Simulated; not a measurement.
# CH2NSb: one structure at several levels

A test off equilibrium: a structure displaced at random from a GFN2-xTB minimum is computed at several levels, and each is set against CCSD(T).

Program: an electronic-structure code, Gaussian basis. Level of theory: single points in def2-TZVPP. These are calculated values, not measurements.

Correlated methods freeze the cores. Filled d shells of the heavier atoms are correlated. Core potentials replace the inner electrons past krypton, and spin-orbit coupling is left out.

### 1 The system as given

SMILES `N#[C][SbH2]`, 5 atoms, charge 0, spin multiplicity 1.

Atoms are counted from 1 here; the program's logs count them from 0.

Bond lengths: N1–C2 1.240 Å, C2–Sb3 1.986 Å, Sb3–H4 1.740 Å, Sb3–H5 1.778 Å. Angles: N1–C2–Sb3 170.0°, C2–Sb3–H4 89.8°, C2–Sb3–H5 80.9°, H4–Sb3–H5 93.9°.

Geometry (Å):

```xyz
5
charge 0, multiplicity 1
N     1.2802   -1.2322    1.4016
C     0.6183   -0.7136    0.4901
Sb   -0.1356    0.1658   -1.1232
H    -1.7324   -0.3278   -0.6388
H    -0.1047    1.5668   -0.0285
```

### 2 CCSD(T)/def2-TZVPP

run/in.yaml reads:

```yaml
crystal:
  periodic: [false, false, false]
  atoms:
    - {symbol: N, position_ang: [1.280200, -1.232200, 1.401600]}
    - {symbol: C, position_ang: [0.618300, -0.713600, 0.490100]}
    - {symbol: Sb, position_ang: [-0.135600, 0.165800, -1.123200]}
    - {symbol: H, position_ang: [-1.732400, -0.327800, -0.638800]}
    - {symbol: H, position_ang: [-0.104700, 1.566800, -0.028500]}
basis:
  gaussian: {orbitals: def2-TZVPP}
correlation: {method: ccsd_t}
output: {forces: true}
```

No record of the launch command was kept for these runs.

Output:

```text
Functional definition: HF
  name "HF"
  cite "Fock, Z. Phys. 61, 126 (1930) doi:10.1007/BF01340294"
  parent pbe
  exchange = exact_x
  correlation = 0
1004 factors; integrals over basis functions are off by at most 5.8e-4 eV
mean field evaluation 1: about -9049.8895 eV, gradient 3.3e1 eV
mean field evaluation 2: about -9050.1048 eV, gradient 3.3e1 eV
mean field evaluation 4: about -9053.4305 eV, gradient 4.7e0 eV
mean field evaluation 8: about -9053.5338 eV, gradient 4.9e-1 eV
mean field evaluation 16: about -9049.8895 eV, gradient 3.3e1 eV
mean field -9053.53523188 eV, -332.7112830649 hartree, gradient 1.3e-6 eV, S^2 0.000000; 0 other end points of the search recorded, 0 dependent functions left out; unrestricted orbitals would lower it
6 core orbitals not correlated: weight in the atoms' cores, before any rotation towards them, 1.000 or more for the frozen orbitals, at most 0.000 for the correlated occupied ones
reference -9053.53523188 eV, -332.7112830649 hartree; 13, 13 occupied and 121, 121 virtual orbitals, 1004 factors
second order -19.35599068 eV of doubles, -0.00000000 eV of singles
cycle   1  -18.37574636 eV  change    9.8e-1 eV  update   1.3e-1
cycle   2  -19.08758992 eV  change   -7.1e-1 eV  update   4.4e-2
cycle   3  -19.22091984 eV  change   -1.3e-1 eV  update   2.0e-2
cycle   4  -19.21726554 eV  change    3.7e-3 eV  update   6.1e-3
cycle   5  -19.22152111 eV  change   -4.3e-3 eV  update   2.7e-3
cycle   6  -19.22235354 eV  change   -8.3e-4 eV  update   6.6e-4
cycle   7  -19.22233146 eV  change    2.2e-5 eV  update   2.6e-4
cycle   8  -19.22232759 eV  change    3.9e-6 eV  update   8.3e-5
cycle   9  -19.22232963 eV  change   -2.0e-6 eV  update   3.9e-5
cycle  10  -19.22231646 eV  change    1.3e-5 eV  update   1.3e-5
cycle  11  -19.22230779 eV  change    8.7e-6 eV  update   4.9e-6
cycle  12  -19.22231072 eV  change   -2.9e-6 eV  update   2.1e-6
perturbative correction -0.88675085 eV, -0.0325874926 hartree
the calculation of the forces begins
Total energy: -9073.64429344 eV, -333.4502774470 hartree
Atom 0 at     1.280200    -1.232200     1.401600 Å, force    -3.516347     2.672574    -4.674327 eV/Å
Atom 1 at     0.618300    -0.713600     0.490100 Å, force     4.743994    -4.219530     6.550318 eV/Å
Atom 2 at    -0.135600     0.165800    -1.123200 Å, force    -1.354794     1.689680    -0.732792 eV/Å
Atom 3 at    -1.732400    -0.327800    -0.638800 Å, force     0.441816     0.315332    -0.221115 eV/Å
Atom 4 at    -0.104700     1.566800    -0.028500 Å, force    -0.314670    -0.458056    -0.922084 eV/Å
Dipole moment:    -0.350524     0.329512    -0.679407 e Å
```

It took 60 s on 4 threads, shared host; peak memory 1.7 GiB.

### 3 PBE0-D4/def2-TZVPP

Changes to run/in.yaml since step 2:

```diff
@@ -10,3 +10,3 @@
   gaussian: {orbitals: def2-TZVPP}
-correlation: {method: ccsd_t}
-output: {forces: true}
+hamiltonian: {xc: pbe0, dispersion: d4}
+output: {forces: true, orbitals: {seedname: orbitals}}
```

The log in run was not kept; the run's report gives a total energy of -9093.524725 eV.

Wall time 1 s (4 threads, shared host); peak memory 0.27 GiB.

### 4 wB97M-V/def2-TZVPP

Changes to run/in.yaml since step 3:

```diff
@@ -10,3 +10,3 @@
   gaussian: {orbitals: def2-TZVPP}
-hamiltonian: {xc: pbe0, dispersion: d4}
-output: {forces: true, orbitals: {seedname: orbitals}}
+hamiltonian: {xc: {name: wB97M-V}}
+output: {forces: true}
```

The log in run was not kept; the run's report gives a total energy of -9094.483807 eV.

It took 2.7 s on 4 threads, shared host; peak memory 0.33 GiB.

### 5 r2SCAN-D4/def2-TZVPP

Changes to run/in.yaml since step 4:

```diff
@@ -10,3 +10,3 @@
   gaussian: {orbitals: def2-TZVPP}
-hamiltonian: {xc: {name: wB97M-V}}
+hamiltonian: {xc: r2scan, dispersion: d4}
 output: {forces: true}
```

Output:

```text
Functional definition: r2SCAN
  name "r2SCAN"
  cite "Furness, Kaplan, Ning, Perdew & Sun, J. Phys. Chem. Lett. 11, 8208 (2020) doi:10.1021/acs.jpclett.0c02405"
  cite "Furness, Kaplan, Ning, Perdew & Sun, J. Phys. Chem. Lett. 11, 9248 (2020) doi:10.1021/acs.jpclett.0c03077"
  parent r2scan
  parameter k0 = 0.174
  parameter k1 = 0.065
  parameter a1 = 4.9479
  exchange = r2scan_x(k0 = k0, k1 = k1, a1 = a1)
  correlation = r2scan_c
836 factors; their error is unknown
mean field evaluation 1: about -9091.6138 eV, gradient 4.9e1 eV
mean field evaluation 2: about -8998.2110 eV, gradient 1.6e2 eV
mean field evaluation 4: about -9094.3965 eV, gradient 3.9e1 eV
mean field evaluation 8: about -9097.5245 eV, gradient 1.1e-1 eV
mean field evaluation 16: about -9097.5175 eV, gradient 8.7e-3 eV
mean field -9097.51754975 eV, -334.3276034344 hartree, gradient 7.9e-5 eV, S^2 0.000000; 0 other end points of the search recorded, 0 dependent functions left out
the calculation of the forces begins
reference -9097.51756081 eV, -334.3276038410 hartree; 19, 19 occupied and 121, 121 virtual orbitals, 836 factors
Total energy: -9097.53893934 eV, -334.3283894873 hartree
Atom 0 at     1.280200    -1.232200     1.401600 Å, force    -3.997591     3.059120    -5.366561 eV/Å
Atom 1 at     0.618300    -0.713600     0.490100 Å, force     5.151488    -4.520447     7.142551 eV/Å
Atom 2 at    -0.135600     0.165800    -1.123200 Å, force    -1.116251     1.543621    -0.821919 eV/Å
Atom 3 at    -1.732400    -0.327800    -0.638800 Å, force     0.280589     0.274330    -0.152369 eV/Å
Atom 4 at    -0.104700     1.566800    -0.028500 Å, force    -0.318235    -0.356624    -0.801701 eV/Å
Dipole moment:    -0.365944     0.348409    -0.707906 e Å
```

Run time: 1.4 s. Hardware: 4 threads, shared host; peak memory 0.19 GiB.

### 6 PBE-D4/def2-TZVPP

Changes to run/in.yaml since step 5:

```diff
@@ -10,3 +10,3 @@
   gaussian: {orbitals: def2-TZVPP}
-hamiltonian: {xc: r2scan, dispersion: d4}
+hamiltonian: {xc: pbe, dispersion: d4}
 output: {forces: true}
```

Output:

```text
Functional definition: PBE
  name "PBE"
  cite "Perdew, Burke & Ernzerhof, Phys. Rev. Lett. 77, 3865 (1996) doi:10.1103/PhysRevLett.77.3865"
[... 1 set-up line as earlier in the session ...]
  parameter kappa = 0.804
  parameter beta = 0.06672455060314922
  exchange = pbe_x(kappa = kappa, mu = beta*pi^2/3)
  correlation = pbe_c(beta = beta)
836 factors; their error is unknown
mean field evaluation 1: about -9086.1391 eV, gradient 5.4e1 eV
mean field evaluation 2: about -8945.8188 eV, gradient 1.7e2 eV
mean field evaluation 4: about -9087.3291 eV, gradient 5.5e1 eV
mean field evaluation 8: about -9093.3584 eV, gradient 1.9e-1 eV
mean field evaluation 16: about -9093.3476 eV, gradient 8.6e-3 eV
mean field -9093.34758285 eV, -334.1743599773 hartree, gradient 2.8e-5 eV, S^2 0.000000; 0 other end points of the search recorded, 0 dependent functions left out
the calculation of the forces begins
reference -9093.34761854 eV, -334.1743612890 hartree; 19, 19 occupied and 121, 121 virtual orbitals, 836 factors
Total energy: -9093.44533041 eV, -334.1779521338 hartree
Atom 0 at     1.280200    -1.232200     1.401600 Å, force    -3.464347     2.640079    -4.641484 eV/Å
Atom 1 at     0.618300    -0.713600     0.490100 Å, force     4.663682    -4.142779     6.563534 eV/Å
Atom 2 at    -0.135600     0.165800    -1.123200 Å, force    -0.989860     1.507244    -1.188783 eV/Å
Atom 3 at    -1.732400    -0.327800    -0.638800 Å, force     0.090208     0.206985    -0.085145 eV/Å
Atom 4 at    -0.104700     1.566800    -0.028500 Å, force    -0.299684    -0.211528    -0.648124 eV/Å
Dipole moment:    -0.354236     0.340808    -0.700031 e Å
```

Wall time 0.8 s (4 threads, shared host); peak memory 0.16 GiB.

### 7 wB97X-V/def2-TZVPP

Changes to run/in.yaml since step 6:

```diff
@@ -10,3 +10,3 @@
   gaussian: {orbitals: def2-TZVPP}
-hamiltonian: {xc: pbe, dispersion: d4}
+hamiltonian: {xc: {name: wB97X-V}}
 output: {forces: true}
```

The log in run was not kept; the run's report gives a total energy of -9095.017589 eV.

It took 2.4 s on 4 threads, shared host; peak memory 0.33 GiB.

### 8 BHLYP-D4/def2-TZVPP

Changes to run/in.yaml since step 7:

```diff
@@ -10,3 +10,3 @@
   gaussian: {orbitals: def2-TZVPP}
-hamiltonian: {xc: {name: wB97X-V}}
+hamiltonian: {xc: {name: BHLYP}, dispersion: d4}
 output: {forces: true}
```

Output:

```text
Functional definition: BHLYP
  name "BHLYP"
  cite "Becke, J. Chem. Phys. 98, 1372 (1993) doi:10.1063/1.464304"
  cite "Becke, Phys. Rev. A 38, 3098 (1988) doi:10.1103/PhysRevA.38.3098"
  cite "Lee, Yang & Parr, Phys. Rev. B 37, 785 (1988) doi:10.1103/PhysRevB.37.785"
  parameter a = 0.5
  exchange = (1 - a)*b88_x + a*exact_x
  correlation = lyp_c
978 factors; their error is unknown
mean field evaluation 1: about -9088.3059 eV, gradient 4.1e1 eV
mean field evaluation 2: about -9082.3361 eV, gradient 6.4e1 eV
mean field evaluation 4: about -9092.4654 eV, gradient 4.1e0 eV
mean field evaluation 8: about -9092.8648 eV, gradient 9.7e-1 eV
mean field evaluation 16: about -9092.8657 eV, gradient 2.3e-4 eV
mean field -9092.86571753 eV, -334.1566517536 hartree, gradient 3.2e-5 eV, S^2 0.000000; 0 other end points of the search recorded, 0 dependent functions left out
the calculation of the forces begins
reference -9092.86586820 eV, -334.1566572905 hartree; 19, 19 occupied and 121, 121 virtual orbitals, 978 factors
Total energy: -9092.99837549 eV, -334.1615268435 hartree
Atom 0 at     1.280200    -1.232200     1.401600 Å, force    -5.267324     4.045102    -7.086829 eV/Å
Atom 1 at     0.618300    -0.713600     0.490100 Å, force     6.531068    -5.638142     8.963141 eV/Å
Atom 2 at    -0.135600     0.165800    -1.123200 Å, force    -1.394678     1.737841    -0.625634 eV/Å
Atom 3 at    -1.732400    -0.327800    -0.638800 Å, force     0.448703     0.318465    -0.259255 eV/Å
Atom 4 at    -0.104700     1.566800    -0.028500 Å, force    -0.317770    -0.463267    -0.991422 eV/Å
Dipole moment:    -0.375406     0.357157    -0.748983 e Å
```

Run time: 1 s. Hardware: 4 threads, shared host; peak memory 0.28 GiB.

### 9 The levels compared

```csv
method,RMS force component (eV/Å),RMS error against CCSD(T) (eV/Å),angle to CCSD(T) forces (°),dipole (D)
CCSD(T),2.959,reference,reference,4.00
PBE0-D4,3.495,0.576,3.7,4.20
wB97M-V,3.672,0.735,3.1,4.21
r2SCAN-D4,3.240,0.328,3.1,4.18
PBE-D4,2.919,0.213,4.1,4.11
wB97X-V,3.659,0.721,3.0,4.20
BHLYP-D4,4.132,1.206,4.6,4.37
```

Energy less the free neutral atoms in their ground states at the same level (atoms from separate runs):

Differences are taken before rounding.

```csv
method,rung,energy less atoms (kcal/mol),from CCSD(T) (kcal/mol)
PBE-D4,GGA,-403.6,-32.6
r2SCAN-D4,meta-GGA,-379.3,-8.3
PBE0-D4,hybrid,-380.8,-9.7
BHLYP-D4,hybrid,-358.7,+12.4
wB97X-V,range-separated hybrid,-386.9,-15.8
wB97M-V,range-separated hybrid,-382.5,-11.5
Hartree-Fock,wavefunction,-212.8,+158.2
MP2,wavefunction,-379.1,-8.0
CCSD,wavefunction,-357.1,+13.9
CCSD(T),wavefunction,-371.0,0
```

Cost and force error (times from a shared host):

```csv
method,time,RMS force error (eV/Å)
CCSD(T),60 s,0
PBE0-D4,1 s,0.576
wB97M-V,2.7 s,0.735
r2SCAN-D4,1.4 s,0.328
PBE-D4,0.8 s,0.213
wB97X-V,2.4 s,0.721
BHLYP-D4,1 s,1.206
```

### 10 Outcome

```
                                  quantity                                                                                            value
energy less free atoms, CCSD(T)/def2-TZVPP                                                                                  -371.0 kcal/mol
                       RMS force component                                                             2.919 to 4.132 eV/Å over the methods
                           RMS force error  PBE0-D4 0.576, wB97M-V 0.735, r2SCAN-D4 0.328, PBE-D4 0.213, wB97X-V 0.721, BHLYP-D4 1.206 eV/Å
                    HOMO and LUMO, PBE0-D4                                                                               -8.21 and -1.52 eV
                             T1 diagnostic                                                                                            0.016
```

**Reading.** Against CCSD(T) the functionals' energies less atoms differ by -32.6 to +12.4 kcal/mol, PBE-D4 by -32.6 kcal/mol. CCSD(T) in triple zeta still lacks some correlation energy of the bonds, so part of these gaps is its own basis error and they don't rank the functionals. For forces PBE-D4 does best and BHLYP-D4 worst. Frozen-core CCSD(T) forces in triple zeta carry basis errors of their own, and this is one geometry, so small gaps rank nothing. The restricted Hartree–Fock reference is unstable towards an unrestricted one at one or more of these structures.
